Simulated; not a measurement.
## CdF2 under changes of volume

One of the cells (13.035 Å³/atom); the others are scaled copies at fixed shape and fractional positions:

```
CELL_PARAMETERS angstrom
0.00000 2.69400 2.69400
2.69400 0.00000 2.69400
2.69400 2.69400 0.00000
ATOMIC_POSITIONS crystal
Cd 0.00000 0.00000 0.00000
F 0.75000 0.75000 0.75000
F 0.25000 0.25000 0.25000
```

- Program: an electronic-structure code
- Functional: r2SCAN
- Potentials or basis: all-electron LAPW, scalar-relativistic
- Basis error allowed: 0.002 eV/atom
- k mesh: 9 × 9 × 9
- Occupations: fermi-dirac, width 0.05 eV
- Spin: no spin polarisation

| volume (Å³/atom) | energy over the lowest point (meV/atom) | pressure (GPa) | gap on the mesh (eV) |
| --- | --- | --- | --- |
| 12.253 | 18.47 | 8.1 | 4.06 |
| 12.513 | 7.85 | 5.1 | 3.98 |
| 12.774 | 1.86 | 2.4 | 3.90 |
| 13.035 | 0.00 | 0.0 | 3.83 |
| 13.295 | ? | ? | ? |
| 13.556 | 6.92 | -4.1 | 3.68 |
| 13.817 | 14.94 | -5.8 | 3.61 |

Problem. What does the run at 13.295 Å³/atom give?

Solution. Energy over the lowest point 1.82 meV/atom; pressure -2.2 GPa; gap on the mesh 3.75 eV.

Worked out: A Birch-Murnaghan fit of order 3 (a polynomial in V^(-2/3)) to the other rows has its minimum at 13.03 Å³/atom with B0 = V·E''(V) = 113 GPa and B' = 4.9. It gives 1.82 meV/atom at 13.295 Å³/atom, against the run's 1.82, and -dE/dV = -2.2 GPa, against -2.2. A straight line through the other rows of the gap, of slope -3.74 eV per unit of ln V, gives 3.75 eV, against the run's 3.75.

Energies are extrapolated to zero smearing.

Caveats: an odd mesh through Γ misses points on the zone boundary, where band edges often lie. Spin-orbit coupling on Cd is left out.

The runs don't all hold the same shells in valence.

Time and hardware: 7 timed runs behind this (r2SCAN single point; inputs of 3 atoms) took 5 to 6.6 s of wall time each (median 5.6 s), on 2 threads of AMD EPYC 7R13 (Zen 3). Launch command: `dft run input.yaml --threads 2 --pin off --max-ram 8192MiB --backend cpu --events-out ev --progress --plain --runs-dir out`. The hosts were shared with other jobs. The program was a development build.
